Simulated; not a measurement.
# YCo4B: a trial structure relaxed

Aim: relax YCo4B from this start, structure listed in a database for this formula (P-6m2, No. 187), and see where it ends.

Program: an electronic-structure code. Level of theory: DFT PBEsol, scalar-relativistic, plane waves, PAW. These are calculated values, not measurements.

### 1 The starting structure

The structure is hexagonal, space group P-6m2 (No. 187). The conventional cell has a = 4.992 Å, b = 4.992 Å, c = 3.505 Å, α = 90.00°, β = 90.00°, γ = 120.00°. Y (site symmetry -6m2) has 3 B at 2.88 Å and 15 Co at 2.88 to 3.05 Å in its first shell of neighbours. Around Co (site symmetry mm2) lie 2 B at 2.22 Å and 4 Co at 2.32 to 2.36 Å. Around Co (site symmetry -6m2) lie 6 Co at 2.32 Å and 3 B at 2.88 Å and 3 Y at 2.88 Å. B (site symmetry -6m2) is surrounded by 9 Co at 2.22 to 2.88 Å and 3 Y at 2.88 Å.

Coordinates:

```xyz
6
Lattice="4.9923 0.0000 0.0000 -2.4962 4.3235 0.0000 0.0000 0.0000 3.5046" Properties=species:S:1:pos:R:3 pbc="T T T"
Y     2.4962    1.4412    0.0000
Co    1.3152    3.6417    1.7523
Co   -1.3152    3.6417    1.7523
Co    0.0000    1.3637    1.7523
Co    0.0000    2.8823    0.0000
B     0.0000    0.0000    0.0000
```

### 2 Probe: one point at the start

input.yaml

```yaml
crystal:
  lattice:
    - [4.9923474061, 0.0, 0.0]
    - [-2.496173703, 4.3234996782, 0.0]
    - [0.0, 0.0, 3.504561]
  atoms:
    - { symbol: "Y", position: [0.66666667, 0.33333333, 0.0] }
    - { symbol: Co, position: [0.68459467, 0.84229733, 0.5], spin: 3.0 }
    - { symbol: Co, position: [0.15770267, 0.84229733, 0.5], spin: 3.0 }
    - { symbol: Co, position: [0.15770267, 0.31540533, 0.5], spin: 3.0 }
    - { symbol: Co, position: [0.33333333, 0.66666667, 0.0], spin: 3.0 }
    - { symbol: B, position: [0.0, 0.0, 0.0] }
basis:
  ecutwfc: 420
kpoints:
  mp_grid: { grid: [6, 6, 6] }
hamiltonian:
  xc: pbesol
scf:
  occupations: { method: gaussian, width: 0.1 }
  lower_state_search: "off"
output:
  forces: true
  stress: true
  eigenvalues: true
  populations: true
magnetization:
  spin_polarized: true
```

On the command line:

```bash
$ dft run input.yaml --threads 1 --pin off --max-ram 2560MiB --backend cpu --events-out ev --progress --plain --runs-dir out
```

Standard output:

```text
[... 55 lines left out ...]
SCF 1 converged in 20 iterations: F = -24320.699702 eV  dr2 = 4.05e-9
SCF converged after 20 iterations
an eigenvalue changed by more than its tolerance at an iteration that met the thresholds in force, so the SCF went on 1 time: the last check found none over its tolerance
Magnetization: 4.1951 μB (43.0976 up, 38.9024 down)
Absolute magnetization: 5.1150 μB (∫|ρ↑−ρ↓|, with the PAW one-centre terms)
Spin contamination: 0.1577 ħ² per cell (⟨S²⟩ above its minimum at these occupations)
Per-site moments (μB) at R_I (Å): [(-0.12909137686082225, 1.1889624115049928), (1.0177923497210069, 0.9159024933992559), (1.017792349721005, 0.9159024933992557), (1.0177923497210062, 0.9159024933992557), (1.5383669841579781, 0.9565083064189244), (-0.029008151326758047, 0.9159024933992557)]
Free energy (F): -24320.699702 eV
Harris-Foulkes:  -24320.699702 eV  (|F-HF|=3.52e-9)
Internal energy: -24320.666559 eV  (E = F + TS)
E sigma→0 (E₀):  -24320.683131 eV
Entropy (-TS):   -0.033143 eV (-5.524 meV/atom)
Fermi energy:    15.582475 eV
--- Per-component energies (eV) ---
  E_band       = -1195.192993
  E_kinetic    = 2172.678031
  E_local      = -14704.078435  (includes V_loc(G=0)·N_el)
  E_nonlocal   = 1884.132784
  E_hartree    = 6258.357943
  E_xc         = -836.152180
  E_vxc        = -1056.335411  (∫ρ·V_xc dr)
  E_paw        = -8779.916132  (= ΣΔE_a)
  E_vpaw       = -2008.298713  (= ΣTr[D̂ρ^β])
  E_aug_tail   = 0.000214  (compensation charges beyond the density's cutoff)
  E_ewald      = -10316.605945
  E_core_change = 0.917161  (= ΣΔE_core)
  E_smearing   = -0.033143  (= −TS)
  E_closure    = -0.000000  (closes the sum)
  Σ components = -24320.699702   (vs F -24320.699702, Δ=0.00e0)
--- Forces (eV/Å), atoms counted from 1 ---
  atom   1  Y     -0.00000000     0.00000000     0.00000000
  atom   2  Co    -0.00114771    -0.00066263     0.00000000
  atom   3  Co     0.00114771    -0.00066263    -0.00000000
  atom   4  Co     0.00000000     0.00132526    -0.00000000
  atom   5  Co     0.00000000     0.00000000    -0.00000000
  atom   6  B      0.00000000    -0.00000000     0.00000000
  max |Σ_I F_I| component: 5.20e-17 eV/Å
--- Stress (GPa, compression-positive) ---
       -7.634732      -0.000000       0.000000
       -0.000000      -7.634732      -0.000000
        0.000000      -0.000000      -8.868238
  P = ⅓ Tr σ = -8.0459 GPa (-80.459 kbar)
--- Band table (eV; the first three rows and the last of 56) ---
  k-point 0 ↑: bands = ["-80.1581", "-79.6199", "-79.5891", "-79.5891", "-43.7036", "-43.5305", "-43.5305", "-43.3479", "-43.1196", "-43.1196", "-42.9834", "-42.9834", "-42.9773", "-42.8570", "-42.8570", "-42.7791", "-26.0308", "-6.1368", "-6.1368", "-5.9393", "6.0824", "10.4236", "10.8691", "10.8691", "11.3766", "11.5840", "11.9537", "11.9537", "12.1663", "12.1663", "12.8519", "13.7384", "13.7384", "13.8881", "13.8881", "14.4278", "14.4446", "14.4446", "14.4731", "15.1420", "15.1420", "15.5028", "16.4474", "16.4474", "16.8145", "17.1738", "17.1738", "17.3347", "20.5119", "20.5119", "22.5539", "22.5539", "23.7575", "24.3508", "24.9165", "24.9165", "25.1227"]
  k-point 1 ↑: bands = ["-80.1574", "-79.6206", "-79.5890", "-79.5890", "-43.7131", "-43.5323", "-43.5323", "-43.3310", "-43.1244", "-43.1244", "-42.9861", "-42.9774", "-42.9774", "-42.8570", "-42.8570", "-42.7791", "-26.0230", "-6.1264", "-6.1264", "-6.0451", "6.4047", "10.1643", "11.0120", "11.0120", "11.4132", "11.9836", "12.1047", "12.1047", "12.2688", "12.2688", "13.0040", "13.4850", "13.4850", "14.0296", "14.0296", "14.3998", "14.4400", "14.4922", "14.4922", "14.7790", "14.7790", "15.5037", "15.5439", "16.4082", "16.4082", "16.8610", "16.8610", "18.2769", "20.5122", "20.5122", "22.6950", "22.9253", "22.9253", "24.3587", "24.3587", "24.8450", "25.4315"]
  k-point 2 ↑: bands = ["-80.1559", "-79.6220", "-79.5890", "-79.5890", "-43.7303", "-43.5359", "-43.5359", "-43.2969", "-43.1327", "-43.1327", "-43.0059", "-42.9667", "-42.9667", "-42.8568", "-42.8568", "-42.7790", "-26.0074", "-6.2498", "-6.1055", "-6.1055", "7.2570", "9.6931", "11.3519", "11.3519", "11.5029", "12.1205", "12.1205", "12.3965", "12.8501", "12.8501", "13.0797", "13.2729", "13.2729", "13.8037", "13.8037", "13.9045", "14.3750", "14.5720", "14.5720", "14.6697", "14.6697", "14.9579", "15.5054", "15.7242", "15.7242", "16.2163", "16.2163", "19.9371", "20.8256", "21.0405", "21.0405", "22.8294", "22.8294", "23.5118", "23.5118", "24.4467", "26.7988"]
  k-point 27 ↓: bands = ["-78.3923", "-78.3714", "-78.3645", "-78.3209", "-42.0428", "-42.0074", "-41.9460", "-41.9280", "-41.8557", "-41.8364", "-41.7256", "-41.7115", "-41.6700", "-41.6629", "-41.6575", "-41.6461", "-26.0822", "-6.4516", "-6.2101", "-6.2082", "8.4755", "10.1634", "11.8132", "11.9198", "12.0574", "12.8732", "12.8919", "12.9632", "13.6174", "13.8282", "13.8754", "14.0134", "14.1716", "14.3560", "14.4045", "14.6446", "14.6920", "14.7839", "14.9282", "15.1125", "15.6964", "16.2131", "16.2953", "16.4220", "16.6611", "17.6990", "18.9376", "19.4140", "19.8164", "19.9714", "21.9411", "23.7235", "23.7760", "24.2014", "25.2819", "25.3786", "25.4487"]
--- Löwdin populations: 6 sites ---
  site symbol       q [e]    m [muB]
     0      Y     10.9343    -0.2812
     1     Co     16.6031     1.0316
     2     Co     16.6031     1.0316
     3     Co     16.6031     1.0316
     4     Co     16.6277     1.5597
     5      B      3.9106    -0.0661
  spilling = 0.008757 (of n_electrons = 82.000000)
```

Run time: 40 s. Hardware: 1 thread of Arm Neoverse V2, shared host; peak memory 0.45 GiB.

By site:

| atom | moment in the atom's sphere (μB) | Löwdin electrons |
| --- | --- | --- |
| Y1 | -0.13 | 10.93 |
| Co2 | 1.02 | 16.60 |
| Co3 | 1.02 | 16.60 |
| Co4 | 1.02 | 16.60 |
| Co5 | 1.54 | 16.63 |
| B6 | -0.03 | 3.91 |

The Löwdin counts miss 0.72 of the 82 electrons, which the atomic orbitals do not span, so they are no charges.

From the probe: pressure -8.0 GPa, largest force 0.00 eV/Å, gap on this mesh none (metal). Stress or forces are large, so a loose relaxation on a coarse mesh comes first.

(Continued in part 2 of 4.)
